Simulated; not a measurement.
**ZnAg: what the functional changes**

Aim: hold the geometry of ZnAg and change the functional (LDA, PBEsol, r²SCAN), with LAPW and PAW, to see how pressure and electronic structure move. Some runs scale the volume too.

Program: an electronic-structure code. Level of theory: DFT, scalar-relativistic, functionals as named in each step. These are calculated values, not measurements.

**1. The starting structure**

It takes space group Pm-3m (No. 221, cubic). The conventional cell has a = 3.156 Å, b = 3.156 Å, c = 3.156 Å, α = 90.00°, β = 90.00°, γ = 90.00°. Around Zn (site symmetry m-3m) lie 8 Ag at 2.73 Å. Ag (site symmetry m-3m) has 8 Zn at 2.73 Å in its first shell of neighbours.

As a file:

```cif
data_structure
_symmetry_space_group_name_H-M 'P 1'
_symmetry_Int_Tables_number 1
_cell_length_a 3.1560
_cell_length_b 3.1560
_cell_length_c 3.1560
_cell_angle_alpha 90.000
_cell_angle_beta 90.000
_cell_angle_gamma 90.000
_cell_volume 31.43
loop_
_atom_site_label
_atom_site_type_symbol
_atom_site_fract_x
_atom_site_fract_y
_atom_site_fract_z
_atom_site_occupancy
Zn1 Zn 0.50000 0.50000 0.50000 1
Ag1 Ag 0.00000 0.00000 0.00000 1
```

Atoms are numbered in the order of the input: Zn1, Ag2.

**2. LDA, LAPW**

File input.yaml:

```yaml
crystal:
  lattice:
    - [3.156, 0.0, 0.0]
    - [0.0, 3.156, 0.0]
    - [0.0, 0.0, 3.156]
  atoms:
    - { symbol: Zn, position: [0.5, 0.5, 0.5] }
    - { symbol: Ag, position: [0.0, 0.0, 0.0] }
kpoints:
  mp_grid: { grid: [12, 12, 12] }
  band_path:
    path:
      - [0.0, 0.0, 0.0]
      - [0.0, 0.5, 0.0]
      - [0.5, 0.5, 0.0]
      - [0.0, 0.0, 0.0]
      - [0.5, 0.5, 0.5]
      - [0.0, 0.5, 0.0]
      - [0.5, 0.5, 0.5]
      - [0.5, 0.5, 0.0]
    npoints: 5
scf:
  occupations: { method: fermi_dirac, width: 0.03 }
hamiltonian:
  xc: lda
  pseudopotentials: { kind: all_electron, lapw: { basis_error: 0.00025 } }
output:
  forces: true
  stress: true
  eigenvalues: true
```

The run is started by

```sh
> dft run input.yaml --threads 1 --pin off --max-ram 2048MiB --backend cpu --events-out ev --progress --plain --runs-dir out
```

Output, cut to the lines that bear on the results:

```text
LAPW: plane waves up to 8.901 Å⁻¹, error target 2.5e-4 eV per atom; small_component_spin mean_spin; Zn in spheres of 1.344 Å, 20 of its electrons in bands, Dirac shells []; Ag in spheres of 1.389 Å, 29 of its electrons in bands, Dirac shells []
[...]
Pseudopotentials: kind: all_electron
Pseudopotential: Zn, LAPW, valence charge 20, Koelling and Harmon's equation, gaussian nucleus
Pseudopotential: Ag, LAPW, valence charge 29, Koelling and Harmon's equation, gaussian nucleus
Functional definition: SPW92
[...]
Crystal: 2 atoms, lattice volume = 31.435 Å³
Basis set: ecut = 301.8863286263597 eV, 365 PW (Γ), exchange–correlation at level 2
Bands: 30, of which v1, the nominal top of the filled ones, is band 25 counted from 1 (24 counted from 0)
Symmetry: 48 space group operations
Space group: Pm-3m (ITA 221), of the structure as read, at distance tolerance 3.2e-5 Å
k-points: 84 of 1728
[...]
SCF iter   1: F=—  HF=-193324.993672 eV  |F-HF|=—  |Δ(HF+E_count)|=         —  Δρ=2.53e-2  dr2=1.45e-1  ethr=2.94e-4  ⟨swp⟩=2.9  Hψ=16235  notcnv=0
[...]
the basis was enlarged: its passes take 339.4 KiB over the memory plan, 1 of 1 planned eigensolver slots
[...]
SCF iter   9: F=-193324.480699 eV  HF=-193324.480699 eV  |F-HF|=3.14e-9  |Δ(HF+E_count)|=   3.83e-8  Δρ=3.36e-6  dr2=2.69e-9  ethr=1.94e-10  ⟨swp⟩=2.0  Hψ=7146  notcnv=0
[...]
NSCF: frozen V_eff on 36 k-points
SCF converged after 9 iterations
Free energy (F): -193324.480699 eV
[...]
E sigma→0 (E₀):  -193324.480089 eV
Entropy (-TS):   -0.001221 eV (-0.610 meV/atom)
Fermi energy:    16.752715 eV
[...]
--- Forces (eV/Å), atoms counted from 1 ---
  atom   1  Zn     0.00000000     0.00000000     0.00000000
  atom   2  Ag    -0.00000000     0.00000000     0.00000000
[...]
--- Stress (GPa, compression-positive) ---
       -8.065196      -0.000000       0.000000
       -0.000000      -8.065196      -0.000000
        0.000000      -0.000000      -8.065196
  P = ⅓ Tr σ = -8.0652 GPa (-80.652 kbar)
--- Band table (eV; the first three rows and the last of 84) ---
[...]
```

Wall time 34 s (1 thread of AMD EPYC 7R43 (Zen 3), shared host); peak memory 0.54 GiB.

This run gives: pressure -8.07 GPa; no gap.

**3. LDA, PAW**

Edit input.yaml of step 2 so:

```diff
@@ -25,3 +25,3 @@
   xc: lda
-  pseudopotentials: { kind: all_electron, lapw: { basis_error: 0.00025 } }
+  pseudopotentials: { kind: paw }
 output:
@@ -30 +30,2 @@
   eigenvalues: true
+  efg: { contact_densities: true }
```

The run is started by

```sh
> dft run input.yaml --threads 1 --pin off --max-ram 2048MiB --backend cpu --events-out ev --progress --plain --runs-dir out
```

Output, cut to the lines that bear on the results:

```text
Ag: output.efg is read without spin–orbit coupling, which moves field gradients at and beside such atoms by some per cent and up to a factor of two; PAW files take it under magnetization.noncollinear and magnetization.spin_orbit
[...]
Pseudopotentials: kind: paw
Pseudopotential: Zn, paw, valence charge 12, recommended cutoff 420 eV (normal)
Pseudopotential: Ag, paw, valence charge 19, recommended cutoff 420 eV (normal)
Functional definition: SPW92
[...]
Crystal: 2 atoms, lattice volume = 31.435 Å³
Basis set: ecut = 420 eV, 619 PW (Γ)
Bands: 20, of which v1, the nominal top of the filled ones, is band 16 counted from 1 (15 counted from 0)
Symmetry: 48 space group operations
Space group: Pm-3m (ITA 221), of the structure as read, at distance tolerance 3.2e-5 Å
k-points: 84 of 1728
[...]
  atom   1  Zn     0.00000000    -0.00000000    -0.00000000
  atom   2  Ag    -0.00000000     0.00000000     0.00000000
[...]
--- Stress (GPa, compression-positive) ---
       -8.071098       0.000000       0.000000
        0.000000      -8.071098       0.000000
        0.000000       0.000000      -8.071098
  P = ⅓ Tr σ = -8.0711 GPa (-80.711 kbar)
--- PAW observables at the nuclei: V_zz in 10²¹ V/m², potentials from the cell's mean, atoms counted from 1 ---
  atom   1  Zn V_zz =    -0.000000   η = 0.0000   by run symmetry: forbidden
            electrostatic potential = -3949.739454 V   contact ρ = 165749.146414 e/Å³
  atom   2  Ag V_zz =    +0.000000   η = 0.0000   by run symmetry: forbidden
            electrostatic potential = -7480.612850 V   contact ρ = 944559.361169 e/Å³
--- Band table (eV; the first three rows and the last of 84) ---
  k-point 0: bands = ["-77.7985", "-41.3199", "-41.3199", "-41.3199", "5.1368", "6.6968", "6.6968", "7.2730", "7.2730", "7.2730", "9.1997", "9.1997", "10.3538", "10.3538", "10.3538", "19.8944", "19.8944", "19.8944", "24.7099", "25.7960"]
[...]
```

Wall time 5.5 s (1 thread of AMD EPYC 7R43 (Zen 3), shared host); peak memory 0.45 GiB.

Read from it: pressure -8.07 GPa; no gap.

**4. LDA, LAPW, volume × 0.96**

File input.yaml:

```yaml
crystal:
  lattice:
    - [3.1133461226, 0.0, 0.0]
    - [0.0, 3.1133461226, 0.0]
    - [0.0, 0.0, 3.1133461226]
  atoms:
    - { symbol: Zn, position: [0.5, 0.5, 0.5] }
    - { symbol: Ag, position: [0.0, 0.0, 0.0] }
kpoints:
  mp_grid: { grid: [12, 12, 12] }
scf:
  occupations: { method: fermi_dirac, width: 0.03 }
hamiltonian:
  xc: lda
  pseudopotentials: { kind: all_electron, lapw: { basis_error: 0.00025 } }
output:
  forces: true
  stress: true
  eigenvalues: true
```

The run is started by

```sh
> dft run input.yaml --threads 1 --pin off --max-ram 2048MiB --backend cpu --events-out ev --progress --plain --runs-dir out
```

Output, cut to the lines that bear on the results:

```text
LAPW: plane waves up to 9.042 Å⁻¹, error target 2.5e-4 eV per atom; small_component_spin mean_spin; Zn in spheres of 1.326 Å, 20 of its electrons in bands, Dirac shells []; Ag in spheres of 1.370 Å, 29 of its electrons in bands, Dirac shells []
[...]
Pseudopotentials: kind: all_electron
Pseudopotential: Zn, LAPW, valence charge 20, Koelling and Harmon's equation, gaussian nucleus
Pseudopotential: Ag, LAPW, valence charge 29, Koelling and Harmon's equation, gaussian nucleus
Functional definition: SPW92
[...]
Crystal: 2 atoms, lattice volume = 30.177 Å³
Basis set: ecut = 311.4677047461476 eV, 389 PW (Γ), exchange–correlation at level 2
Bands: 30, of which v1, the nominal top of the filled ones, is band 25 counted from 1 (24 counted from 0)
Symmetry: 48 space group operations
Space group: Pm-3m (ITA 221), of the structure as read, at distance tolerance 3.1e-5 Å
k-points: 84 of 1728
[...]
SCF iter   1: F=—  HF=-193325.069891 eV  |F-HF|=—  |Δ(HF+E_count)|=         —  Δρ=2.72e-2  dr2=1.61e-1  ethr=3.27e-4  ⟨swp⟩=2.9  Hψ=16193  notcnv=0
[...]
the basis was enlarged: its passes take 339.4 KiB over the memory plan, 1 of 1 planned eigensolver slots
[...]
SCF iter   9: F=-193324.529191 eV  HF=-193324.529191 eV  |F-HF|=3.67e-9  |Δ(HF+E_count)|=   4.36e-8  Δρ=3.04e-6  dr2=1.63e-9  ethr=1.73e-10  ⟨swp⟩=2.0  Hψ=7118  notcnv=0
[...]
SCF converged after 9 iterations
Free energy (F): -193324.529191 eV
[...]
E sigma→0 (E₀):  -193324.528615 eV
Entropy (-TS):   -0.001154 eV (-0.577 meV/atom)
Fermi energy:    17.657916 eV
[...]
--- Forces (eV/Å), atoms counted from 1 ---
  atom   1  Zn    -0.00000000     0.00000000    -0.00000000
  atom   2  Ag    -0.00000000     0.00000000    -0.00000000
[...]
--- Stress (GPa, compression-positive) ---
       -4.105950      -0.000000      -0.000000
       -0.000000      -4.105950       0.000000
       -0.000000       0.000000      -4.105950
  P = ⅓ Tr σ = -4.1059 GPa (-41.059 kbar)
--- Band table (eV; the first three rows and the last of 84) ---
[...]
```

It took 28 s on 1 thread of AMD EPYC 7R43 (Zen 3), shared host; peak memory 0.55 GiB.

In short: pressure -4.11 GPa; no gap.

**5. LDA, PAW, volume × 0.96**

Edit input.yaml of step 4 so:

```diff
@@ -14,3 +14,3 @@
   xc: lda
-  pseudopotentials: { kind: all_electron, lapw: { basis_error: 0.00025 } }
+  pseudopotentials: { kind: paw }
 output:
@@ -19 +19,6 @@
   eigenvalues: true
+  efg: { contact_densities: true }
+  write_density: true
+  write_potential: true
+  elf: true
+  volumetric_format: npy
```

The run is started by

```sh
> dft run input.yaml --threads 1 --pin off --max-ram 2048MiB --backend cpu --events-out ev --progress --plain --runs-dir out
```

Output, cut to the lines that bear on the results:

```text
Ag: output.efg is read without spin–orbit coupling, which moves field gradients at and beside such atoms by some per cent and up to a factor of two; PAW files take it under magnetization.noncollinear and magnetization.spin_orbit
[...]
Pseudopotentials: kind: paw
Pseudopotential: Zn, paw, valence charge 12, recommended cutoff 420 eV (normal)
Pseudopotential: Ag, paw, valence charge 19, recommended cutoff 420 eV (normal)
Functional definition: SPW92
[...]
Crystal: 2 atoms, lattice volume = 30.177 Å³
Basis set: ecut = 420 eV, 619 PW (Γ)
Bands: 20, of which v1, the nominal top of the filled ones, is band 16 counted from 1 (15 counted from 0)
Symmetry: 48 space group operations
Space group: Pm-3m (ITA 221), of the structure as read, at distance tolerance 3.1e-5 Å
k-points: 84 of 1728
[...]
  atom   1  Zn     0.00000000     0.00000000     0.00000000
  atom   2  Ag     0.00000000     0.00000000    -0.00000000
[...]
--- Stress (GPa, compression-positive) ---
       -4.109446       0.000000       0.000000
        0.000000      -4.109446       0.000000
        0.000000       0.000000      -4.109446
  P = ⅓ Tr σ = -4.1094 GPa (-41.094 kbar)
--- PAW observables at the nuclei: V_zz in 10²¹ V/m², potentials from the cell's mean, atoms counted from 1 ---
  atom   1  Zn V_zz =    -0.000000   η = 0.0000   by run symmetry: forbidden
            electrostatic potential = -3950.596055 V   contact ρ = 165749.358564 e/Å³
  atom   2  Ag V_zz =    +0.000000   η = 0.0000   by run symmetry: forbidden
            electrostatic potential = -7481.427869 V   contact ρ = 944562.346660 e/Å³
--- Band table (eV; the first three rows and the last of 84) ---
  k-point 0: bands = ["-77.1030", "-40.6234", "-40.6234", "-40.6234", "5.6303", "7.3451", "7.3451", "8.0009", "8.0009", "8.0009", "9.8850", "9.8850", "11.1007", "11.1007", "11.1007", "20.8057", "20.8057", "20.8057", "26.0940", "26.8816"]
[...]
```

It took 6 s on 1 thread of AMD EPYC 7R43 (Zen 3), shared host; peak memory 0.42 GiB.

In short: pressure -4.11 GPa; no gap.

(Part 1 of 2 ends here.)
